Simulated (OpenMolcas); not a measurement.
# Nd³⁺ among point charges: CASSCF levels and susceptibility

How does a field of 6 point charges split the states of Nd³⁺, and what χT follows?

Program: OpenMolcas 26.06. Level of theory: state-averaged CASSCF, spin-orbit coupling by RASSI with atomic mean-field integrals. These are calculated values, not measurements, unless marked.

### Step 1. What is computed

- Species: Nd³⁺ (neodymium, Z = 60, 57 electrons)
- Basis: ANO-RCC-VTZP [8s7p5d3f2g1h], 104 functions
- Scalar Hamiltonian: DKH2, point nucleus
- Inactive shells: 1s 2s 2p 3s 3p 3d 4s 4p 4d 5s 5p
- Active space: 3 electrons in 7 orbitals (4f)
- Some configurations of this space: 4f3
- Orbitals: optimised for the highest spin of each parity, averaged over all roots

The outer shells:

4f3
```
4f [↑ ][↑ ][↑ ][  ][  ][  ][  ]
```

The ion sits among 6 point charges of -1 e arranged as an octahedron (Oh), 3.22 Å from the ion.

Each step is its own input file, run in one work folder so that later steps find the files of earlier ones. Labels, J, g values, rates, χT and fits are worked out afterwards by a script from the matrices that RASSI stores. The input lists half of the charges; inversion (Group=XYZ) makes the rest.

### Step 2. One- and two-electron integrals

Input file a.inp:

```
&GATEWAY
Coord
1

Nd 0.0 0.0 0.0
Basis=ANO-RCC-VTZP
Group=XYZ
NoMove
AngMom=0.0 0.0 0.0
AMFI
XField
3 Angstrom 0
3.220000 0.000000 0.000000 -1.000000
0.000000 3.220000 0.000000 -1.000000
0.000000 0.000000 3.220000 -1.000000
&SEWARD
```

Command:

```console
$ OMP_NUM_THREADS=1 MOLCAS_MEM=2252 MOLCAS_PROJECT=a pymolcas a.inp > a.log
```

The log of the run:

```text
Basis set label: ND.ANO-RCC...8S7P5D3F2G1H.

      Electronic valence basis set:
      ------------------
      Associated Effective Charge  60.000000 au
      Associated Actual Charge     60.000000 au
      Nuclear Model: Point charge

      Shell  nPrim  nBasis  Cartesian Spherical Contaminant
         s      25       8        X
         p      22       7        X
         d      15       5                 X
         f      11       3                 X
         g       4       2                 X
         h       2       1                 X
                  Relativistic Douglas-Kroll-Hess integrals:
                    - DKH order of Hamiltonian: 2
                    - DKH order of Properties : 0
                  Atomic mean-field integrals
```

### Step 3. CASSCF: quartets of odd parity, 35 roots

Input file a.inp:

```
&RASSCF
FileOrb=start.orb
Symmetry=2
Spin=4
nActEl=3 0 0
Inactive=15 12
Ras2=0 7
CIRoot=35 35 1
SDav=35
CIMx=300
Iter=120 100
PrWF=0.3
OrbListing=Nothing
MaxOrb=0
>>> COPY $Project.JobIph JOB001
```

start.orb holds the contracted functions of the basis, ordered by shell, or the orbitals of the step before.

The log of the run (excerpt; [...] marks lines left out):

```text
[...]
      Number of active orbitals                  7
[...]
      Spin quantum number                      1.5
[...]
      Active orbitals                            0   7
[...]
      Number of CSFs                            35
      Number of root(s) required                35
[...]
      Convergence after  9 iterations
[...]
      Natural orbitals and occupation numbers for root  1
      sym 2:   0.835665   0.000000   0.164335   0.164335   0.164335   0.835665   0.835665
      Natural orbitals and occupation numbers for root  2
      sym 2:   0.490840   0.480897   0.519013   0.496518   0.000204   0.509166   0.503362
      Natural orbitals and occupation numbers for root  3
      sym 2:   0.518608   0.481306   0.000192   0.490851   0.496119   0.503770   0.509154
::    RASSCF root number  1 Total energy:  -9617.69725647
::    RASSCF root number  2 Total energy:  -9617.69725094
::    RASSCF root number  3 Total energy:  -9617.69725094
[...]
::    RASSCF root number 27 Total energy:  -9617.59274933
::    RASSCF root number 28 Total energy:  -9617.59274933
::    RASSCF root number 29 Total energy:  -9617.59274933
::    RASSCF root number 30 Total energy:  -9617.59257261
```

### Step 4. CASSCF: doublets of odd parity, 112 roots

Input file a.inp:

```
&RASSCF
FileOrb=start.orb
Symmetry=2
Spin=2
nActEl=3 0 0
Inactive=15 12
Ras2=0 7
CIRoot=112 112 1
SDav=112
CIMx=300
Iter=120 100
PrWF=0.3
OrbListing=Nothing
MaxOrb=0
CIOnly
>>> COPY $Project.JobIph JOB002
```

Command:

```console
$ OMP_NUM_THREADS=1 MOLCAS_MEM=2252 MOLCAS_PROJECT=a pymolcas a.inp > a.log
```

The log of the run (excerpt; [...] marks lines left out):

```text
[...]
      Number of active orbitals                  7
[...]
      Spin quantum number                      0.5
[...]
      Active orbitals                            0   7
[...]
      Number of CSFs                           112
      Number of root(s) required               112
[...]
      Natural orbitals and occupation numbers for root  1
      sym 2:   0.440485   0.469893   0.396392   0.433617   0.397052   0.427493   0.435068
      Natural orbitals and occupation numbers for root  2
      sym 2:   0.397196   0.471314   0.441748   0.431823   0.434319   0.398335   0.425265
      Natural orbitals and occupation numbers for root  3
      sym 2:   0.429976   0.472242   0.434877   0.423822   0.442031   0.398965   0.398087
::    RASSCF root number  1 Total energy:  -9617.63191119
::    RASSCF root number  2 Total energy:  -9617.63191119
::    RASSCF root number  3 Total energy:  -9617.63191119
[...]
::    RASSCF root number 27 Total energy:  -9617.59862214
::    RASSCF root number 28 Total energy:  -9617.59855589
::    RASSCF root number 29 Total energy:  -9617.59855589
::    RASSCF root number 30 Total energy:  -9617.59855589
```

CIOnly: the orbitals of an earlier block are kept, and only the CI is solved.

### Step 5. RASSI: spin-orbit coupling between the states

Input file a.inp:

```
&RASSI
NrOfJobIphs=2 35 89
1 2 3 4 5 6 7 8 9 10 11 12 13 14 15 16 17 18 19 20 21 22 23 24 25 26 27
28 29 30 31 32 33 34 35
1 2 3 4 5 6 7 8 9 10 11 12 13 14 15 16 17 18 19 20 21 22 23 24 25 26 27
28 29 30 31 32 33 34 35 36 37 38 39 40 41 42 43 44 45 46 47 48 49 50 51
52 53 54 55 56 57 58 59 60 61 62 63 64 65 66 67 68 69 70 71 72 73 74 75
76 77 78 79 80 81 82 83 84 85 86 87 88 89
IphNames
JOB001
JOB002
EJob
SpinOrbit
DIPRint=1.0
SOCoupling=1000.0
Subsets=2
Property=9
'ANGMOM' 1 'ANGMOM' 2 'ANGMOM' 3 'MLTPL  1' 1 'MLTPL  1' 2 'MLTPL  1' 3
'AMFI' 1 'AMFI' 2 'AMFI' 3
SOProperty=3
'ANGMOM' 1 'ANGMOM' 2 'ANGMOM' 3
```

The log of the run (excerpt; [...] marks lines left out):

```text
SPIN-FREE ENERGIES:
  (Shifted by EMIN (a.u.) =      -9617.6972564684)
 SF State       Relative EMIN(au)   Rel lowest level(eV)    D:o, cm**(-1)      L_eff
     1             0.0000000000        0.0000000000              0.0000         6.0
     2             0.0000055302        0.0001504841              1.2137         6.0
     3             0.0000055302        0.0001504841              1.2137         6.0
     4             0.0000055302        0.0001504841              1.2137         6.0
     5             0.0000081670        0.0002222343              1.7924         6.0
     6             0.0000081670        0.0002222343              1.7924         6.0
     7             0.0001781675        0.0048481845             39.1032         6.0
     8             0.0001781675        0.0048481845             39.1032         6.0
     9             0.0001781675        0.0048481845             39.1032         6.0
    10             0.0001965839        0.0053493199             43.1452         6.0
[...]
Eigenvalues of complex Hamiltonian:
   -----------------------------------
  (Shifted by EMIN (a.u.) =      -9617.6972564684)
 SO State       Relative EMIN(au)   Rel lowest level(eV)    D:o, cm**(-1)     J-value
     1            -0.0169505666        0.0000000000              0.0000         3.6
     2            -0.0169505666        0.0000000000              0.0000         3.6
     3            -0.0169301202        0.0005563761              4.4875         3.1
     4            -0.0169301202        0.0005563761              4.4875         3.1
     5            -0.0169301202        0.0005563762              4.4875         4.0
     6            -0.0169301202        0.0005563762              4.4875         4.0
     7            -0.0167921777        0.0043099815             34.7623         3.9
     8            -0.0167921777        0.0043099815             34.7623         3.9
     9            -0.0167921777        0.0043099814             34.7623         3.3
    10            -0.0167921777        0.0043099814             34.7623         3.3
    11            -0.0078718628        0.2470441168           1992.5452         5.0
[...]
```

These steps took 37 s in all on 1 thread of Arm Neoverse V1, shared host.

Spin-free states, with their symmetry labels:

| state | degeneracy | E (cm-1) | free-ion L (%) |
| --- | --- | --- | --- |
| 4A2 | 1 | 0 | I (100) |
| 4T2 | 3 | 1 | I (100) |
| 4E | 2 | 2 | I (100) |
| 4T2 | 3 | 39 | I (100) |
| 4T1 | 3 | 43 | I (100) |
| 4A1 | 1 | 49 | I (100) |
| 2T1 | 3 | 14342 | H (100) |
| 2T2 | 3 | 14348 | H (100) |
| 2E | 2 | 14368 | H (100) |
| 2T1 | 3 | 14371 | H (100) |
| 4T1 | 3 | 14564 | F (100) |
| 4A1 | 1 | 14584 | S (100) |
| 4T2 | 3 | 14592 | F (100) |
| 4A2 | 1 | 14619 | F (100) |
| doublet | 6 | 19103 | G (100) |
| 2T2 | 3 | 19105 | G (100) |
| 2T1 | 3 | 21610 | K (100) |
| 2T2 | 3 | 21616 | K (100) |
| 2A2 | 1 | 21648 | K (100) |
| 2T2 | 3 | 21662 | K (100) |
| 2E | 2 | 21669 | K (100) |
| 2T1 | 3 | 21679 | K (100) |
| 4T2 | 3 | 22846 | G (100) |
| 4E | 2 | 22909 | G (100) |

With spin-orbit coupling:

| E (cm-1) | Degeneracy | Label | 2S+1 | J | abs mJ (%) | g |
| --- | --- | --- | --- | --- | --- | --- |
| 0.0 | 2 | Γ6 | 4 | 4.50 | 1/2 (58) | 2.68 2.68 2.68 |
| 4.5 | 4 | Γ8 | 4 | 4.50 | 3/2 (36) |  |
| 34.8 | 4 | Γ8 | 4 | 4.50 | 7/2 (46) |  |
| 1993 | 4 | Γ8 | 4 | 5.50 | 1/2 (44) |  |
| 1996 | 2 | Γ7 | 4 | 5.50 | 3/2 (46) | 3.54 3.54 3.54 |
| 2015 | 4 | Γ8 | 4 | 5.50 | 9/2 (41) |  |
| 2020 | 2 | Γ6 | 4 | 5.50 | 7/2 (73) | 3.55 3.55 3.55 |
| 4142 | 4 | Γ8 | 4 | 6.50 | 1/2 (42) |  |
| 4143 | 2 | Γ7 | 4 | 6.50 | 3/2 (47) | 4.02 4.02 4.02 |
| 4164 | 2 | Γ7 | 4 | 6.50 | 5/2 (44) | 3.29 3.29 3.29 |
| 4168 | 4 | Γ8 | 4 | 6.50 | 7/2 (35) |  |
| 4173 | 2 | Γ6 | 4 | 6.50 | 9/2 (69) | 5.54 5.54 5.54 |
| 6401 | 4 | Γ8 | 4 | 7.50 | 15/2 (33) |  |
| 6401 | 2 | Γ6 | 4 | 7.50 | 1/2 (52) | 6.00 6.00 6.00 |
| 6431 | 2 | Γ7 | 4 | 7.50 | 13/2 (40) | 6.80 6.80 6.80 |
| 6434 | 4 | Γ8 | 4 | 7.50 | 7/2 (33) |  |
| 6443 | 4 | Γ8 | 4 | 7.50 | 11/2 (44) |  |
| 15797 | 2 | Γ6 | 2 | 4.50 | 1/2 (58) | 3.51 3.51 3.51 |
| 15804 | 4 | Γ8 | 2 | 4.42 | 3/2 (42) |  |
| 15814 | 4 | Γ8 | 2 | 4.50 | 7/2 (43) |  |
| 15833 | 4 | Γ8 | 4 | 1.70 | 3/2 (50) |  |
| 16941 | 2 | Γ7 | 4 | 2.50 | 3/2 (83) | 1.75 1.75 1.75 |
| 16955 | 4 | Γ8 | 4 | 2.50 | 1/2 (50) |  |
| 17844 | 4 | Γ8 | 4 | 1.50 | 1/2 (50) |  |

The table of states holds 24 of 48 computed; the rest, higher up, is left out. Principal g values are given for doublets only; a zero marks a field direction without first-order Zeeman splitting.

Powder χT (cm³ K/mol): 1.17 at 2 K, 1.40 at 5 K, 1.49 at 10 K, 1.57 at 20 K, 1.64 at 50 K, 1.66 at 100 K, 1.68 at 150 K, 1.68 at 200 K, 1.69 at 250 K, 1.70 at 300 K.

Stevens parameters of the J = 9/2 multiplet, 35 cm⁻¹ wide (cm⁻¹): B40 = -8.286e-03, B44 = -4.143e-02, B60 = -2.353e-05, B64 = 4.940e-04.

### Step 6. Summary of results

| quantity | value |
| --- | --- |
| method | CASSCF |
| spin-free ground state | 4A2, 1-fold in its orbital part |
| first state of the same spin within the active space | 4T2 at 1.21 cm⁻¹ |
| lowest level | 2-fold Γ6, g = 2.68, 2.68, 2.68 |
| next level | 4.5 cm⁻¹ |
| χT at 300 K | 1.70 cm³ K/mol |
| effective moment at 300 K | 3.69 μB |

**Reading.** The spin-free ground state (4A2) comes to 100 % from free-ion I terms and keeps the highest spin of the shell. The doublets rest on orbitals optimised for another spin in at least one step, which raises them against the optimised states. Not all states of the active space went into the spin-orbit step. High states of lower spin are left out of the spin-orbit mixing, and CASSCF puts spin-flip levels too high. This is an electrostatic model: the charges have no orbitals.
